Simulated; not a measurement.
# C3H7Al: a spread of methods and bases

How do the results and run time of C3H7Al respond when the settings are drawn wide?

Method: the settings change from run to run; program: unnamed code, Gaussian basis.

**1. The relaxed structure**

The structure was relaxed beforehand with PBE0-D4 in a triple-zeta def2 set.

SMILES `C[CH]1[CH2][AlH]1`, 11 atoms, charge 0, spin multiplicity 1.

Atoms are counted from 1 here; the program's logs count them from 0.

Bond lengths: C1–C2 1.509 Å, C1–H5 1.093 Å, C1–H6 1.095 Å, C1–H7 1.098 Å, C2–C3 1.582 Å, C2–Al4 1.915 Å, C2–H8 1.093 Å, C3–Al4 1.906 Å, C3–H9 1.092 Å, C3–H10 1.088 Å, Al4–H11 1.576 Å. Angles: C2–C1–H5 111.5°, C2–C1–H6 111.8°, C2–C1–H7 111.5°, H5–C1–H6 107.0°, H5–C1–H7 107.8°, H6–C1–H7 106.9°, C1–C2–C3 117.1°, C1–C2–Al4 130.3°, C1–C2–H8 111.4°, C3–C2–Al4 65.3°, C3–C2–H8 110.3°, Al4–C2–H8 113.1°, C2–C3–Al4 65.8°, C2–C3–H9 112.7°, C2–C3–H10 116.4°, Al4–C3–H9 116.9°, Al4–C3–H10 127.1°, H9–C3–H10 110.0° and more.

**2. wB97/aug-pcseg-2**

Set apart from the defaults: charge +1, multiplicity 2.

Contents of in.yaml:

```yaml
crystal:
  periodic: [false, false, false]
  atoms:
    - {symbol: C, position_ang: [-0.804031, 1.212509, 0.035518]}
    - {symbol: C, position_ang: [-0.024966, 0.044499, -0.518584]}
    - {symbol: C, position_ang: [1.170620, -0.506922, 0.358554]}
    - {symbol: Al, position_ang: [-0.129605, -1.822049, -0.104420]}
    - {symbol: H, position_ang: [-1.688157, 1.428743, -0.570216]}
    - {symbol: H, position_ang: [-1.152753, 1.022116, 1.055394]}
    - {symbol: H, position_ang: [-0.192311, 2.123221, 0.071924]}
    - {symbol: H, position_ang: [0.312356, 0.238704, -1.540452]}
    - {symbol: H, position_ang: [1.150036, -0.130173, 1.383493]}
    - {symbol: H, position_ang: [2.169586, -0.394767, -0.058941]}
    - {symbol: H, position_ang: [-0.745476, -3.272983, -0.091467]}
basis:
  gaussian: {orbitals: aug-pcseg-2}
total_charge: 1
magnetization: {spin_polarized: true, initial_magnetization: 1}
hamiltonian: {xc: {name: wB97}}
output: {forces: true}
```

Run with:

```
dft run in.yaml --threads 2 --pin off --events-out ev --progress --plain --max-ram 4352MiB
```

What it wrote, cut to the lines that bear on the results:

```text
Functional definition: wB97
  name "wB97"
  cite "Chai & Head-Gordon, J. Chem. Phys. 128, 084106 (2008) doi:10.1063/1.2834918"
  cite "Becke, J. Chem. Phys. 107, 8554 (1997) doi:10.1063/1.475007"
[...]
  # The coefficients of nought are those of the uniform gas.
[...]
      + integral(e_c_pw_opposite_spin*poly(b97_u_opposite, 1, cos1, cos2, cos3, cos4))
1351 factors; their error is unknown
860 factors; integrals over basis functions are off by at most 3.9e-5 eV
[...]
mean field -9813.04791871 eV, -360.6228594898 hartree, gradient 5.8e-5 eV, S^2 0.755475; 2 other end points of the search recorded, 0 dependent functions left out
[...]
reference -9813.04790444 eV, -360.6228589655 hartree; 19, 18 occupied and 330, 331 virtual orbitals, 1351 factors
Total energy: -9813.04790444 eV, -360.6228589655 hartree
Atom 0 at    -0.804031     1.212509     0.035518 Å, force    -1.158491    -0.459118     0.309735 eV/Å
Atom 1 at    -0.024966     0.044499    -0.518584 Å, force     3.418895     2.424416     1.169115 eV/Å
Atom 2 at     1.170620    -0.506922     0.358554 Å, force    -1.352192     2.461762    -0.970876 eV/Å
Atom 3 at    -0.129605    -1.822049    -0.104420 Å, force    -0.650844    -2.828224     0.245888 eV/Å
Atom 4 at    -1.688157     1.428743    -0.570216 Å, force     0.106845    -0.008556     0.033632 eV/Å
Atom 5 at    -1.152753     1.022116     1.055394 Å, force     0.048130     0.083310    -0.003787 eV/Å
Atom 6 at    -0.192311     2.123221     0.071924 Å, force     0.191607    -0.348063    -0.157586 eV/Å
Atom 7 at     0.312356     0.238704    -1.540452 Å, force    -0.282103    -0.671926    -0.268529 eV/Å
Atom 8 at     1.150036    -0.130173     1.383493 Å, force    -0.320121    -0.388790     0.096409 eV/Å
Atom 9 at     2.169586    -0.394767    -0.058941 Å, force    -0.084460    -0.726693    -0.389350 eV/Å
Atom 10 at    -0.745476    -3.272983    -0.091467 Å, force     0.082732     0.461882    -0.064652 eV/Å
Dipole moment:     0.030689    -0.352472    -0.070349 e Å
```

Run time: 99 s. Hardware: 2 threads of Arm Neoverse V1, shared host; peak memory 1.5 GiB.

Largest force 4.351 eV/Å, ⟨S²⟩ 0.755.

**3. CAM-B3LYP/STO-3G**

Options: coordinates scaled by 1.05, D3(BJ) dispersion.

Contents of in.yaml:

```yaml
crystal:
  periodic: [false, false, false]
  atoms:
    - {symbol: C, position_ang: [-0.844232, 1.273134, 0.037294]}
    - {symbol: C, position_ang: [-0.026214, 0.046724, -0.544514]}
    - {symbol: C, position_ang: [1.229151, -0.532268, 0.376482]}
    - {symbol: Al, position_ang: [-0.136085, -1.913151, -0.109641]}
    - {symbol: H, position_ang: [-1.772565, 1.500180, -0.598727]}
    - {symbol: H, position_ang: [-1.210390, 1.073221, 1.108163]}
    - {symbol: H, position_ang: [-0.201927, 2.229383, 0.075520]}
    - {symbol: H, position_ang: [0.327973, 0.250639, -1.617475]}
    - {symbol: H, position_ang: [1.207538, -0.136681, 1.452667]}
    - {symbol: H, position_ang: [2.278066, -0.414506, -0.061888]}
    - {symbol: H, position_ang: [-0.782749, -3.436632, -0.096040]}
basis:
  gaussian: {orbitals: STO-3G}
hamiltonian: {xc: {name: CAM-B3LYP}, dispersion: d3bj}
```

Launched as before.

What it wrote, cut to the lines that bear on the results:

```text
Functional definition: CAM-B3LYP
  name "CAM-B3LYP"
  cite "Yanai, Tew & Handy, Chem. Phys. Lett. 393, 51 (2004) doi:10.1016/j.cplett.2004.06.011"
  cite "Iikura, Tsuneda, Yanai & Hirao, J. Chem. Phys. 115, 3540 (2001) doi:10.1063/1.1383587"
  cite "Becke, Phys. Rev. A 38, 3098 (1988) doi:10.1103/PhysRevA.38.3098"
  cite "Lee, Yang & Parr, Phys. Rev. B 37, 785 (1988) doi:10.1103/PhysRevB.37.785"
  cite "Vosko, Wilk & Nusair, Can. J. Phys. 58, 1200 (1980) doi:10.1139/p80-159"
[...]
  # Exact exchange under (alpha + beta erf(omega r))/r, Becke's under what is left of 1/r.
[...]
400 factors; integrals over basis functions are off by at most 5.9e-5 eV
174 factors; integrals over basis functions are off by at most 2.8e-6 eV
[...]
mean field -9698.51570433 eV, -356.4138782440 hartree, gradient 1.8e-5 eV, S^2 0.000000; 0 other end points of the search recorded, 0 dependent functions left out
reference -9698.51580070 eV, -356.4138817858 hartree; 19, 19 occupied and 12, 12 virtual orbitals, 400 factors
Total energy: -9698.67155226 eV, -356.4196055497 hartree
```

Wall time 0.65 s (2 threads of Arm Neoverse V1, shared host).

**4. wB97/aug-cc-pVTZ**

This run has charge -1, multiplicity 2, a point charge of 0.50 e beside it.

Contents of in.yaml:

```yaml
crystal:
  periodic: [false, false, false]
  atoms:
    - {symbol: C, position_ang: [-0.804031, 1.212509, 0.035518]}
    - {symbol: C, position_ang: [-0.024966, 0.044499, -0.518584]}
    - {symbol: C, position_ang: [1.170620, -0.506922, 0.358554]}
    - {symbol: Al, position_ang: [-0.129605, -1.822049, -0.104420]}
    - {symbol: H, position_ang: [-1.688157, 1.428743, -0.570216]}
    - {symbol: H, position_ang: [-1.152753, 1.022116, 1.055394]}
    - {symbol: H, position_ang: [-0.192311, 2.123221, 0.071924]}
    - {symbol: H, position_ang: [0.312356, 0.238704, -1.540452]}
    - {symbol: H, position_ang: [1.150036, -0.130173, 1.383493]}
    - {symbol: H, position_ang: [2.169586, -0.394767, -0.058941]}
    - {symbol: H, position_ang: [-0.745476, -3.272983, -0.091467]}
basis:
  gaussian: {orbitals: aug-cc-pVTZ, point_charges: [{charge: 0.50, position_ang: [6.541, -0.977, 0.954]}]}
total_charge: -1
magnetization: {spin_polarized: true, initial_magnetization: 1}
hamiltonian: {xc: {name: wB97}}
output: {forces: true}
```

The command is unchanged.

What it wrote, cut to the lines that bear on the results:

```text
Functional definition: wB97
  name "wB97"
  cite "Chai & Head-Gordon, J. Chem. Phys. 128, 084106 (2008) doi:10.1063/1.2834918"
  cite "Becke, J. Chem. Phys. 107, 8554 (1997) doi:10.1063/1.475007"
[...]
  # The coefficients of nought are those of the uniform gas.
[...]
      + integral(e_c_pw_opposite_spin*poly(b97_u_opposite, 1, cos1, cos2, cos3, cos4))
1391 factors; their error is unknown
830 factors; integrals over basis functions are off by at most 4.1e-5 eV
[...]
a density is far from that of the atoms, so the factors are made again for it
2027 factors; integrals over basis functions are off by at most 9.5e-4 eV
842 factors; integrals over basis functions are off by at most 4.1e-5 eV
mean field -9822.06600729 eV, -360.9542681323 hartree, gradient 1.9e-5 eV, S^2 0.750269; 0 other end points of the search recorded, 0 dependent functions left out
[...]
Atom 1 at    -0.024966     0.044499    -0.518584 Å, force     0.025690    -0.236385    -0.099847 eV/Å
Atom 2 at     1.170620    -0.506922     0.358554 Å, force     0.037370    -0.099544    -0.136299 eV/Å
Atom 3 at    -0.129605    -1.822049    -0.104420 Å, force     0.349807     0.165641     0.002760 eV/Å
Atom 4 at    -1.688157     1.428743    -0.570216 Å, force    -0.013756    -0.002988    -0.011434 eV/Å
Atom 5 at    -1.152753     1.022116     1.055394 Å, force    -0.001178    -0.013359     0.019719 eV/Å
Atom 6 at    -0.192311     2.123221     0.071924 Å, force     0.012720    -0.046827     0.015466 eV/Å
Atom 7 at     0.312356     0.238704    -1.540452 Å, force     0.069650     0.023575     0.076234 eV/Å
Atom 8 at     1.150036    -0.130173     1.383493 Å, force    -0.073812     0.043745    -0.043601 eV/Å
Atom 9 at     2.169586    -0.394767    -0.058941 Å, force     0.227094    -0.190650     0.427961 eV/Å
Atom 10 at    -0.745476    -3.272983    -0.091467 Å, force    -0.022198     0.079079    -0.000846 eV/Å
Dipole moment:    -4.711739     0.129678     0.063322 e Å
```

Wall time 3.5 min (2 threads of Arm Neoverse V1, shared host); peak memory 2.5 GiB.

Largest force 0.521 eV/Å, ⟨S²⟩ 0.750.

**5. BHLYP/cc-pVDZ**

Options: unrestricted orbitals, relativity set to none.

Changes to in.yaml since step 4:

```diff
@@ -15,6 +15,4 @@
 basis:
-  gaussian: {orbitals: aug-cc-pVTZ, point_charges: [{charge: 0.50, position_ang: [6.541, -0.977, 0.954]}]}
-total_charge: -1
-magnetization: {spin_polarized: true, initial_magnetization: 1}
-hamiltonian: {xc: {name: wB97}}
-output: {forces: true}
+  gaussian: {orbitals: cc-pVDZ}
+magnetization: {spin_polarized: true, initial_magnetization: 0}
+hamiltonian: {xc: {name: BHLYP}, pseudopotentials: {relativity: none}}
```

The command is unchanged.

What it wrote:

```text
Functional definition: BHLYP
  name "BHLYP"
  cite "Becke, J. Chem. Phys. 98, 1372 (1993) doi:10.1063/1.464304"
  cite "Becke, Phys. Rev. A 38, 3098 (1988) doi:10.1103/PhysRevA.38.3098"
  cite "Lee, Yang & Parr, Phys. Rev. B 37, 785 (1988) doi:10.1103/PhysRevB.37.785"
  parameter a = 0.5
  exchange = (1 - a)*b88_x + a*exact_x
  correlation = lyp_c
875 factors; integrals over basis functions are off by at most 1.3e-3 eV
mean field evaluation 1: about -9810.2844 eV, gradient 3.7e1 eV
mean field evaluation 2: about -9806.0490 eV, gradient 4.5e1 eV
mean field evaluation 4: about -9817.8430 eV, gradient 1.7e0 eV
mean field evaluation 8: about -9817.9260 eV, gradient 6.4e-2 eV
mean field evaluation 16: about -9817.9260 eV, gradient 4.6e-5 eV
mean field -9817.92598652 eV, -360.8021251754 hartree, gradient 4.6e-5 eV, S^2 0.000000; 0 other end points of the search recorded, 0 dependent functions left out
reference -9817.92615809 eV, -360.8021314804 hartree; 19, 19 occupied and 76, 76 virtual orbitals, 875 factors
Total energy: -9817.92615809 eV, -360.8021314804 hartree
```

Wall time 3.1 s (2 threads of Arm Neoverse V1, shared host).

⟨S²⟩ 0.000.

**6. r2SCANh/cc-pVTZ-DK**

Options: D3(BJ) with three-body dispersion.

Changes to in.yaml since step 5:

```diff
@@ -15,4 +15,4 @@
 basis:
-  gaussian: {orbitals: cc-pVDZ}
-magnetization: {spin_polarized: true, initial_magnetization: 0}
-hamiltonian: {xc: {name: BHLYP}, pseudopotentials: {relativity: none}}
+  gaussian: {orbitals: cc-pVTZ-DK}
+hamiltonian: {xc: {name: r2SCANh}, dispersion: d3bjatm}
+output: {forces: true}
```

Same command.

What it wrote, cut to the lines that bear on the results:

```text
Functional definition: r2SCANh
  name "r2SCANh"
  cite "Bursch, Neugebauer, Ehlert & Grimme, J. Chem. Phys. 156, 134105 (2022) doi:10.1063/5.0086040"
  cite "Furness, Kaplan, Ning, Perdew & Sun, J. Phys. Chem. Lett. 11, 8208 (2020) doi:10.1021/acs.jpclett.0c02405"
  cite "Furness, Kaplan, Ning, Perdew & Sun, J. Phys. Chem. Lett. 11, 9248 (2020) doi:10.1021/acs.jpclett.0c03077"
  parent r2scan
[...]
1185 factors; their error is unknown
[...]
mean field -9831.72344839 eV, -361.3091725466 hartree, gradient 4.2e-5 eV, S^2 0.000000; 0 other end points of the search recorded, 0 dependent functions left out
[...]
reference -9831.72346168 eV, -361.3091730353 hartree; 19, 19 occupied and 203, 203 virtual orbitals, 1185 factors
Total energy: -9831.78149128 eV, -361.3113055837 hartree
Relativity: scalar
Atom 0 at    -0.804031     1.212509     0.035518 Å, force    -0.067358     0.100156     0.036188 eV/Å
Atom 1 at    -0.024966     0.044499    -0.518584 Å, force    -0.014637     0.022261    -0.129270 eV/Å
Atom 2 at     1.170620    -0.506922     0.358554 Å, force     0.146614     0.026216     0.079824 eV/Å
Atom 3 at    -0.129605    -1.822049    -0.104420 Å, force    -0.046582    -0.096668     0.002349 eV/Å
Atom 4 at    -1.688157     1.428743    -0.570216 Å, force     0.069867    -0.011218     0.050358 eV/Å
Atom 5 at    -1.152753     1.022116     1.055394 Å, force     0.030905     0.010398    -0.077188 eV/Å
Atom 6 at    -0.192311     2.123221     0.071924 Å, force    -0.040558    -0.061432     0.001445 eV/Å
Atom 7 at     0.312356     0.238704    -1.540452 Å, force    -0.016686    -0.000679     0.078062 eV/Å
Atom 8 at     1.150036    -0.130173     1.383493 Å, force    -0.000026    -0.017861    -0.080192 eV/Å
Atom 9 at     2.169586    -0.394767    -0.058941 Å, force    -0.078191     0.002490     0.036628 eV/Å
Atom 10 at    -0.745476    -3.272983    -0.091467 Å, force     0.016651     0.026337     0.001796 eV/Å
Dipole moment:    -0.065369    -0.130254    -0.036521 e Å
```

It took 9.5 s on 2 threads of Arm Neoverse V1, shared host; peak memory 0.55 GiB.

Largest force 0.169 eV/Å, dipole 0.72 D.

[end of part 1 of 2]
